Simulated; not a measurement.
# C2H3BCl3N: inputs that go wrong

3 inputs were typed for C2H3BCl3N. Each is run as it stands; the log then has to tell whether the result can be used.

Method: the settings change from run to run; program: unnamed code, Gaussian basis.

### Step 1. The geometry

The structure was relaxed beforehand with PBE0-D4 in a triple-zeta def2 set.

SMILES `CC#[N+][B-](Cl)(Cl)Cl`, 10 atoms, charge 0, spin multiplicity 1.

Atoms are counted from 1 here; the program's logs count them from 0.

Bond lengths: C1–C2 1.438 Å, C1–H8 1.091 Å, C1–H9 1.091 Å, C1–H10 1.091 Å, C2–N3 1.139 Å, N3–B4 1.579 Å, B4–Cl5 1.823 Å, B4–Cl6 1.823 Å, B4–Cl7 1.823 Å. Angles: C2–C1–H8 109.5°, C2–C1–H9 109.5°, C2–C1–H10 109.5°, H8–C1–H9 109.5°, H8–C1–H10 109.5°, H9–C1–H10 109.5°, C1–C2–N3 180.0°, C2–N3–B4 179.9°, N3–B4–Cl5 105.1°, N3–B4–Cl6 105.0°, N3–B4–Cl7 105.0°, Cl5–B4–Cl6 113.5°, Cl5–B4–Cl7 113.5°, Cl6–B4–Cl7 113.5°.

### Step 2. Attempt 1

Input file in.yaml:

```yaml
crystal:
  periodic: [false, false, false]
  atoms:
    - {symbol: C, position_ang: [0.951651, -1.719705, 1.746715]}
    - {symbol: C, position_ang: [0.306972, -0.544335, 0.548656]}
    - {symbol: N, position_ang: [-0.203678, 0.386244, -0.399959]}
    - {symbol: B, position_ang: [-0.914015, 1.676303, -1.714793]}
    - {symbol: Cl, position_ang: [0.661567, 3.317290, -1.844409]}
    - {symbol: Cl, position_ang: [-2.894245, 2.384532, -0.837560]}
    - {symbol: Cl, position_ang: [-1.148143, 0.486305, -3.643865]}
    - {symbol: H, position_ang: [1.624055, -2.711264, 1.094297]}
    - {symbol: H, position_ang: [1.801460, -1.079086, 2.600147]}
    - {symbol: H, position_ang: [-0.081751, -2.260282, 2.454396]}
basis:
  gaussian: {orbitals: 6-31G, final_grid: {core_spheres: 1, valence_spheres: 1, degree: 3}}
hamiltonian: {xc: {name: r2SCAN}}
```

Launch:

```console
> dft run in.yaml --threads 4 --pin off --events-out ev --progress --plain --max-ram 11315MiB
```

Output:

```text
Functional definition: r2SCAN
  name "r2SCAN"
  cite "Furness, Kaplan, Ning, Perdew & Sun, J. Phys. Chem. Lett. 11, 8208 (2020) doi:10.1021/acs.jpclett.0c02405"
  cite "Furness, Kaplan, Ning, Perdew & Sun, J. Phys. Chem. Lett. 11, 9248 (2020) doi:10.1021/acs.jpclett.0c03077"
  parent r2scan
  parameter k0 = 0.174
  parameter k1 = 0.065
  parameter a1 = 4.9479
  exchange = r2scan_x(k0 = k0, k1 = k1, a1 = a1)
  correlation = r2scan_c
1028 factors; integrals over basis functions are off by at most 2.5e-4 eV
mean field evaluation 1: about -41835.6637 eV, gradient 4.7e1 eV
mean field evaluation 2: about -41777.8247 eV, gradient 1.4e2 eV
mean field evaluation 4: about -41841.1572 eV, gradient 1.5e1 eV
mean field evaluation 8: about -41841.8071 eV, gradient 3.1e-1 eV
mean field evaluation 16: about -41803.0264 eV, gradient 1.6e-1 eV
mean field -41803.02658081 eV, -1536.2328917357 hartree, gradient 8.1e-5 eV, S^2 0.000000; 0 other end points of the search recorded, 0 dependent functions left out
reference -41803.02658182 eV, -1536.2328917729 hartree; 39, 39 occupied and 42, 42 virtual orbitals, 1028 factors
Total energy: -41803.02658182 eV, -1536.2328917729 hartree
```

Run time: 1.1 s. Hardware: 4 threads of Arm Neoverse V1, shared host.

Diagnosis: The run converged, but a converged run isn't a right one. The integration grid is far too coarse. Its coordinates are also moved off the relaxed structure (shortest distance 1.36 Å, against 1.09 Å), and have to be restored too. Its energy carries the error of the grid. Fix: drop final_grid and take the default grid.

### Step 3. Attempt 2

Input file in.yaml:

```yaml
crystal:
  periodic: [false, false, false]
  atoms:
    - {symbol: C, position_ang: [0.761321, -1.375764, 1.397372]}
    - {symbol: C, position_ang: [0.245577, -0.435468, 0.438925]}
    - {symbol: N, position_ang: [-0.162942, 0.308995, -0.319967]}
    - {symbol: B, position_ang: [-0.731212, 1.341043, -1.371835]}
    - {symbol: Cl, position_ang: [0.529253, 2.653832, -1.475528]}
    - {symbol: Cl, position_ang: [-2.315396, 1.907626, -0.670048]}
    - {symbol: h, position_ang: [-0.918514, 0.389044, -2.915092]}
    - {symbol: H, position_ang: [1.299244, -2.169011, 0.875437]}
    - {symbol: H, position_ang: [1.441168, -0.863269, 2.080117]}
    - {symbol: H, position_ang: [-0.065401, -1.808225, 1.963517]}
basis:
  gaussian: {orbitals: def2-SVP, final_grid: {core_spheres: 8, valence_spheres: 7, degree: 23}}
total_charge: 1
magnetization: {spin_polarized: true, initial_magnetization: 1}
hamiltonian: {xc: {name: wB97M-V}}
accuracy: high
output: {forces: true}
```

Same command.

Output:

```text
Error: YAML parse error: error: line 10 column 16: `h` is not an element symbol (H … Og, case-exact)
  --> <input>:10:16
   |
 8 |     - {symbol: Cl, position_ang: [0.529253, 2.653832, -1.475528]}
 9 |     - {symbol: Cl, position_ang: [-2.315396, 1.907626, -0.670048]}
10 |     - {symbol: h, position_ang: [-0.918514, 0.389044, -2.915092]}
   |                ^ `h` is not an element symbol (H … Og, case-exact)
11 |     - {symbol: H, position_ang: [1.299244, -2.169011, 0.875437]}
12 |     - {symbol: H, position_ang: [1.441168, -0.863269, 2.080117]}
   |
```

Run time: 0.05 s. Hardware: 4 threads of Arm Neoverse V1, shared host.

Diagnosis: Refused before any calculation. An element symbol is wrong. It also asks for charge 1 and multiplicity 2, another species or state than the molecule above. Fix: correct the symbol, and set charge and spin to those of the species named.

### Step 4. Attempt 3

Input file in.yaml:

```yaml
crystal:
  periodic: [true, true, true]
  atoms:
    - {symbol: C, position_ang: [0.761321, -1.375764, 1.397372]}
    - {symbol: C, position_ang: [0.245577, -0.435468, 0.438925]}
    - {symbol: N, position_ang: [-0.162942, 0.308995, -0.319967]}
    - {symbol: B, position_ang: [-0.731212, 1.341043, -1.371835]}
    - {symbol: Cl, position_ang: [0.529253, 2.653832, -1.475528]}
    - {symbol: Cl, position_ang: [-2.315396, 1.907626, -0.670048]}
    - {symbol: Cl, position_ang: [-0.918514, 0.389044, -2.915092]}
    - {symbol: H, position_ang: [1.299244, -2.169011, 0.875437]}
    - {symbol: H, position_ang: [1.441168, -0.863269, 2.080117]}
    - {symbol: H, position_ang: [-0.065401, -1.808225, 1.963517]}
basis:
  gaussian: {orbitals: aug-cc-pVTZ, final_grid: {core_spheres: 8, valence_spheres: 7, degree: 23}}
hamiltonian: {xc: {name: HF}}
correlation: {method: rpa}
```

The command is unchanged.

Output:

```text
Error: YAML parse error: error: line 2 column 3: crystal: missing field `lattice` (a structure is typed as `lattice` and `atoms`, a molecule's as `atoms` in Å alone, or read from a run's directory, `checkpoint`)
 --> <input>:2:3
  |
1 | crystal:
2 |   periodic: [true, true, true]
  |   ^ crystal: missing field `lattice` (a structure is typed as `lattice` and `atoms`, a molecule's as `atoms` in Å alone, or read from a run's directory, `checkpoint`)
3 |   atoms:
4 |     - {symbol: C, position_ang: [0.761321, -1.375764, 1.397372]}
  |
```

It took 0.05 s on 4 threads of Arm Neoverse V1, shared host.

What is wrong: Refused before any calculation. The molecule is marked periodic without a cell. Fix: set periodic to false, or give a lattice.

### Step 5. How the tries ended

| attempt | level | ended | cause | time |
| --- | --- | --- | --- | --- |
| 1 | r2SCAN/6-31G | converged | the integration grid is far too coarse | 1.1 s |
| 2 | wB97M-V/def2-SVP | refused | an element symbol is wrong | 0.05 s |
| 3 | RPA/aug-cc-pVTZ | refused | the molecule is marked periodic without a cell | 0.05 s |

1 converged, 2 refused. A refusal costs next to no computing time. The dangerous case is the input that converges on a wrong geometry, charge, spin, basis or grid: often only a look at the input shows it.
